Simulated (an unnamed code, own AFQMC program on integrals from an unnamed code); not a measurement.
# The silicon atom (triplet): quantum Monte Carlo beside coupled cluster, cc-pVQZ

How near does AFQMC come to the top of the ladder for the silicon atom (triplet)?

Program: unnamed code, Gaussian basis, and an in-house AFQMC program on its integrals; all values are calculated. Level of theory: cc-pVQZ, frozen cores. These are calculated values, not measurements.

Plan: Full CI; PBE (unrestricted); CCSD(T) on UHF; r2SCAN (unrestricted); PBE0 (unrestricted); B3LYP (unrestricted); wB97M-V (unrestricted); B2PLYP (unrestricted); Full CI; Full CI (quintet); CCSDT(Q) on UHF; Phaseless AFQMC, CISD trial on UHF; Phaseless AFQMC, single-determinant trial on UHF; Free-projection AFQMC, CISD trial on UHF.

## 1. The atom

A free atom, in its lowest state of this spin that the program finds.

1 atom, charge 0, spin multiplicity 3.

## 2. Full CI

Input file in.yaml:

```yaml
crystal:
  periodic: [false, false, false]
  atoms:
    - {symbol: Si, position_ang: [0.000000, 0.000000, 0.000000]}
basis:
  gaussian: {orbitals: cc-pVQZ}
magnetization: {spin_polarized: false, initial_magnetization: 2}
correlation: {method: fci, electrons: outside_noble_gas}
```

Launch:

```sh
$ dft run in.yaml --threads 1 --pin off --events-out ev --progress --plain --max-ram 16896MiB --backend cuda --devices 0, --max-vram 18GiB
```

Log:

```text
Functional definition: HF
  name "HF"
  cite "Fock, Z. Phys. 61, 126 (1930) doi:10.1007/BF01340294"
  parent pbe
  exchange = exact_x
  correlation = 0
578 factors; integrals over basis functions are off by at most 3.7e-8 eV
mean field evaluation 1: about -7859.7810 eV, gradient 3.8e0 eV
mean field evaluation 2: about -7859.7810 eV, gradient 3.8e0 eV
mean field evaluation 4: about -7860.1182 eV, gradient 5.1e-1 eV
mean field evaluation 8: about -7860.1207 eV, gradient 3.2e-5 eV
mean field evaluation 16: about -7860.1203 eV, gradient 3.1e-1 eV
mean field evaluation 32: about -7860.1196 eV, gradient 2.4e-1 eV
mean field -7860.12067639 eV, -288.8541070764 hartree, gradient 2.4e-6 eV, S^2 2.000000; 3 other end points of the search recorded, 0 dependent functions left out
mean field evaluation 64: about -7860.2372 eV, gradient 2.7e-1 eV
5 core orbitals not correlated: weight in the atoms' cores, before any rotation towards them, 1.000 or more for the frozen orbitals, at most 0.000 for the correlated occupied ones
reference -7860.12067639 eV, -288.8541070764 hartree; 3, 1 occupied and 51, 53 virtual orbitals, 578 factors
state -7862.41359965 eV, -288.9383704518 hartree
Total energy: -7862.41359965 eV, -288.9383704518 hartree
```

Wall time 7.5 s (1 × NVIDIA H100 80GB HBM3 with 1 thread of AMD EPYC 7R13 (Zen 3), shared host); peak host memory 1.6 GiB.

From the report: 255,340 determinants, symmetry B2g.

## 3. PBE (unrestricted)

Input file in.yaml:

```yaml
crystal:
  periodic: [false, false, false]
  atoms:
    - {symbol: Si, position_ang: [0.000000, 0.000000, 0.000000]}
basis:
  gaussian: {orbitals: cc-pVQZ}
magnetization: {spin_polarized: true, initial_magnetization: 2}
hamiltonian: {xc: {name: PBE}}
output: {orbitals: {seedname: orbitals}}
```

Launch:

```sh
$ dft run in.yaml --threads 1 --pin off --events-out ev --progress --plain --max-ram 5632MiB --backend cpu
```

Log:

```text
Functional definition: PBE
  name "PBE"
  cite "Perdew, Burke & Ernzerhof, Phys. Rev. Lett. 77, 3865 (1996) doi:10.1103/PhysRevLett.77.3865"
  parent pbe
  parameter kappa = 0.804
  parameter beta = 0.06672455060314922
  exchange = pbe_x(kappa = kappa, mu = beta*pi^2/3)
  correlation = pbe_c(beta = beta)
302 factors; their error is unknown
mean field evaluation 1: about -7870.2169 eV, gradient 3.3e0 eV
mean field evaluation 2: about -7870.3194 eV, gradient 1.7e0 eV
mean field evaluation 4: about -7870.3436 eV, gradient 5.5e-2 eV
mean field evaluation 8: about -7870.3387 eV, gradient 3.0e-4 eV
mean field evaluation 16: about -7870.3387 eV, gradient 9.9e-5 eV
mean field -7870.33867943 eV, -289.2296117617 hartree, gradient 1.1e-5 eV, S^2 2.004086; 2 other end points of the search recorded, 0 dependent functions left out
reference -7870.33870772 eV, -289.2296128016 hartree; 8, 6 occupied and 51, 53 virtual orbitals, 302 factors
Total energy: -7870.33870772 eV, -289.2296128016 hartree
```

Run time: 0.67 s. Hardware: 1 thread of AMD EPYC 7R13 (Zen 3), shared host; peak memory 1.6 GiB.

From the report: ⟨S²⟩ of the determinant 2.004 (pure triplet: 2.00).

## 4. CCSD(T) on UHF

in.yaml, as its differences from that of step 3:

```diff
@@ -7,3 +7,2 @@
 magnetization: {spin_polarized: true, initial_magnetization: 2}
-hamiltonian: {xc: {name: PBE}}
-output: {orbitals: {seedname: orbitals}}
+correlation: {method: ccsd_t, electrons: outside_noble_gas, hamiltonian_folder: ham}
```

Launch:

```sh
$ dft run in.yaml --threads 1 --pin off --events-out ev --progress --plain --max-ram 16896MiB --backend cuda --devices 0, --max-vram 18GiB
```

Log, shortened:

```text
Functional definition: HF
  name "HF"
  cite "Fock, Z. Phys. 61, 126 (1930) doi:10.1007/BF01340294"
  parent pbe
[...]
353 factors; integrals over basis functions are off by at most 8.5e-5 eV
[...]
mean field -7860.23796837 eV, -288.8584174770 hartree, gradient 2.2e-6 eV, S^2 2.015351; 6 other end points of the search recorded, 0 dependent functions left out
5 core orbitals not correlated: weight in the atoms' cores, before any rotation towards them, 1.000 or more for the frozen orbitals, at most 0.000 for the correlated occupied ones
reference -7860.23796837 eV, -288.8584174770 hartree; 3, 1 occupied and 51, 53 virtual orbitals, 353 factors
second order -1.62531951 eV of doubles, -0.00000000 eV of singles
cycle   1  -1.92562732 eV  change   -3.0e-1 eV  update   5.3e-2
[...]
cycle   8  -2.07785507 eV  change    4.6e-6 eV  update   2.8e-6
perturbative correction -0.07688305 eV, -0.0028253999 hartree
Total energy: -7862.39270648 eV, -288.9376026421 hartree
```

Run time: 1.9 s. Hardware: 1 × NVIDIA H100 80GB HBM3 with 1 thread of AMD EPYC 7R13 (Zen 3), shared host; peak host memory 1.6 GiB.

From the report: ⟨S²⟩ of the determinant 2.015 (pure triplet: 2.00); correlation -2.1547 eV; T1 0.013; largest double amplitude 0.09.

This run also writes the integrals to the folder ham.

## 5. r2SCAN (unrestricted)

in.yaml, as its differences from that of step 4:

```diff
@@ -7,2 +7,2 @@
 magnetization: {spin_polarized: true, initial_magnetization: 2}
-correlation: {method: ccsd_t, electrons: outside_noble_gas, hamiltonian_folder: ham}
+hamiltonian: {xc: {name: r2SCAN}}
```

Launch:

```sh
$ dft run in.yaml --threads 1 --pin off --events-out ev --progress --plain --max-ram 5632MiB --backend cpu
```

Log:

```text
Functional definition: r2SCAN
  name "r2SCAN"
  cite "Furness, Kaplan, Ning, Perdew & Sun, J. Phys. Chem. Lett. 11, 8208 (2020) doi:10.1021/acs.jpclett.0c02405"
  cite "Furness, Kaplan, Ning, Perdew & Sun, J. Phys. Chem. Lett. 11, 9248 (2020) doi:10.1021/acs.jpclett.0c03077"
  parent r2scan
  parameter k0 = 0.174
  parameter k1 = 0.065
  parameter a1 = 4.9479
  exchange = r2scan_x(k0 = k0, k1 = k1, a1 = a1)
  correlation = r2scan_c
302 factors; their error is unknown
mean field evaluation 1: about -7873.4521 eV, gradient 3.4e0 eV
mean field evaluation 2: about -7873.5693 eV, gradient 1.2e0 eV
mean field evaluation 4: about -7873.5805 eV, gradient 5.2e-2 eV
mean field evaluation 8: about -7873.5748 eV, gradient 9.2e-4 eV
mean field evaluation 16: about -7873.5748 eV, gradient 3.5e-2 eV
mean field -7873.57481963 eV, -289.3485377207 hartree, gradient 1.6e-5 eV, S^2 2.009867; 2 other end points of the search recorded, 0 dependent functions left out
reference -7873.57483178 eV, -289.3485381673 hartree; 8, 6 occupied and 51, 53 virtual orbitals, 302 factors
Total energy: -7873.57483178 eV, -289.3485381673 hartree
```

Run time: 1.3 s. Hardware: 1 thread of AMD EPYC 7R13 (Zen 3), shared host; peak memory 1.6 GiB.

From the report: ⟨S²⟩ of the determinant 2.010 (pure triplet: 2.00).

## 6. PBE0 (unrestricted)

in.yaml, as its differences from that of step 5:

```diff
@@ -7,2 +7,3 @@
 magnetization: {spin_polarized: true, initial_magnetization: 2}
-hamiltonian: {xc: {name: r2SCAN}}
+hamiltonian: {xc: {name: PBE0}}
+output: {orbitals: {seedname: orbitals}}
```

Launched as before.

Log:

```text
Functional definition: PBE0
  name "PBE0"
  cite "Adamo & Barone, J. Chem. Phys. 110, 6158 (1999) doi:10.1063/1.478522"
  cite "Perdew, Burke & Ernzerhof, Phys. Rev. Lett. 77, 3865 (1996) doi:10.1103/PhysRevLett.77.3865"
  parent pbe
  parameter a = 0.25
  parameter kappa = 0.804
  parameter beta = 0.06672455060314922
  exchange = (1 - a)*pbe_x(kappa = kappa, mu = beta*pi^2/3) + a*exact_x
  correlation = pbe_c(beta = beta)
324 factors; their error is unknown
mean field evaluation 1: about -7870.9369 eV, gradient 2.6e0 eV
mean field evaluation 2: about -7871.0101 eV, gradient 7.9e-1 eV
mean field evaluation 4: about -7871.0155 eV, gradient 3.8e-2 eV
mean field evaluation 8: about -7871.0712 eV, gradient 6.1e-4 eV
mean field -7871.07124230 eV, -289.2565329508 hartree, gradient 5.3e-5 eV, S^2 2.005725; 0 other end points of the search recorded, 0 dependent functions left out
reference -7871.07126413 eV, -289.2565337530 hartree; 8, 6 occupied and 51, 53 virtual orbitals, 324 factors
Total energy: -7871.07126413 eV, -289.2565337530 hartree
```

Run time: 0.43 s. Hardware: 1 thread of AMD EPYC 7R13 (Zen 3), shared host; peak memory 1.6 GiB.

From the report: ⟨S²⟩ of the determinant 2.006 (pure triplet: 2.00).

## 7. B3LYP (unrestricted)

in.yaml, as its differences from that of step 6:

```diff
@@ -7,3 +7,2 @@
 magnetization: {spin_polarized: true, initial_magnetization: 2}
-hamiltonian: {xc: {name: PBE0}}
-output: {orbitals: {seedname: orbitals}}
+hamiltonian: {xc: {name: B3LYP}}
```

Same command.

Log, shortened:

```text
Functional definition: B3LYP
  name "B3LYP"
  cite "Stephens, Devlin, Chabalowski & Frisch, J. Phys. Chem. 98, 11623 (1994) doi:10.1021/j100096a001"
  cite "Becke, Phys. Rev. A 38, 3098 (1988) doi:10.1103/PhysRevA.38.3098"
  cite "Lee, Yang & Parr, Phys. Rev. B 37, 785 (1988) doi:10.1103/PhysRevB.37.785"
  cite "Vosko, Wilk & Nusair, Can. J. Phys. 58, 1200 (1980) doi:10.1139/p80-159"
[...]
317 factors; their error is unknown
[...]
mean field -7874.95102527 eV, -289.3991123451 hartree, gradient 2.2e-5 eV, S^2 2.004082; 1 other end points of the search recorded, 0 dependent functions left out
reference -7874.95117040 eV, -289.3991176785 hartree; 8, 6 occupied and 51, 53 virtual orbitals, 317 factors
Total energy: -7874.95117040 eV, -289.3991176785 hartree
```

It took 0.67 s on 1 thread of AMD EPYC 7R13 (Zen 3), shared host; peak memory 1.6 GiB.

From the report: ⟨S²⟩ of the determinant 2.004 (pure triplet: 2.00).

## 8. wB97M-V (unrestricted)

in.yaml, as its differences from that of step 7:

```diff
@@ -7,2 +7,3 @@
 magnetization: {spin_polarized: true, initial_magnetization: 2}
-hamiltonian: {xc: {name: B3LYP}}
+hamiltonian: {xc: {name: wB97M-V}}
+output: {orbitals: {seedname: orbitals}}
```

Launched as before.

Log, shortened:

```text
Functional definition: wB97M-V
  name "wB97M-V"
  cite "Mardirossian & Head-Gordon, J. Chem. Phys. 144, 214110 (2016) doi:10.1063/1.4952647"
  cite "Becke, J. Chem. Phys. 107, 8554 (1997) doi:10.1063/1.475007"
  cite "Vydrov & Van Voorhis, J. Chem. Phys. 133, 244103 (2010) doi:10.1063/1.3521275"
  # Of w^i u^j: cxij and so on, Table III.
[...]
  gx(w, u) = 1 - cx + cx01*u + cx10*w
  gss(w, u) = css00 + css04*u^4 + css10*w + css20*w^2 + css43*w^4*u^3
  gos(w, u) = cos00 + cos10*w + (cos20 + cos21*u)*w^2 + (cos60 + cos61*u)*w^6
[...]
      + integral(e_c_pw_mod_opposite_spin*gos(b97_w_opposite, b97_u_opposite)) + vv10(b, c)
302 factors; their error is unknown
63 factors; integrals over basis functions are off by at most 2.5e-4 eV
[...]
mean field -7873.90168049 eV, -289.3605496359 hartree, gradient 7.9e-5 eV, S^2 2.001620; 0 other end points of the search recorded, 0 dependent functions left out
reference -7873.90170642 eV, -289.3605505886 hartree; 8, 6 occupied and 51, 53 virtual orbitals, 302 factors
Total energy: -7873.90170642 eV, -289.3605505886 hartree
```

It took 1.3 s on 1 thread of AMD EPYC 7R13 (Zen 3), shared host; peak memory 1.6 GiB.

From the report: ⟨S²⟩ of the determinant 2.002 (pure triplet: 2.00).

## 9. B2PLYP (unrestricted)

Input file in.yaml:

```yaml
crystal:
  periodic: [false, false, false]
  atoms:
    - {symbol: Si, position_ang: [0.000000, 0.000000, 0.000000]}
basis:
  gaussian: {orbitals: cc-pVQZ}
magnetization: {spin_polarized: true, initial_magnetization: 2}
hamiltonian: {xc: {name: B2PLYP}}
correlation: {electrons: outside_noble_gas}
```

Launched as before.

Log, shortened:

```text
Functional definition: B2PLYP
  name "B2PLYP"
  cite "Grimme, J. Chem. Phys. 124, 034108 (2006) doi:10.1063/1.2148954"
  cite "Becke, Phys. Rev. A 38, 3098 (1988) doi:10.1103/PhysRevA.38.3098"
  cite "Lee, Yang & Parr, Phys. Rev. B 37, 785 (1988) doi:10.1103/PhysRevB.37.785"
[...]
353 factors; integrals over basis functions are off by at most 8.5e-5 eV
[...]
mean field -7870.65519227 eV, -289.2412433942 hartree, gradient 9.6e-6 eV, S^2 2.007376; 0 other end points of the search recorded, 0 dependent functions left out
5 core orbitals not correlated: weight in the atoms' cores, before any rotation towards them, 1.000 or more for the frozen orbitals, at most 0.000 for the correlated occupied ones
reference -7870.65528473 eV, -289.2412467919 hartree; 3, 1 occupied and 51, 53 virtual orbitals, 353 factors
second order -2.08189435 eV of doubles, -0.00000000 eV of singles
Total energy: -7871.21739620 eV, -289.2619040076 hartree
```

Run time: 0.55 s. Hardware: 1 thread of AMD EPYC 7R13 (Zen 3), shared host; peak memory 1.6 GiB.

From the report: ⟨S²⟩ of the determinant 2.007 (pure triplet: 2.00).

[end of part 1 of 2]
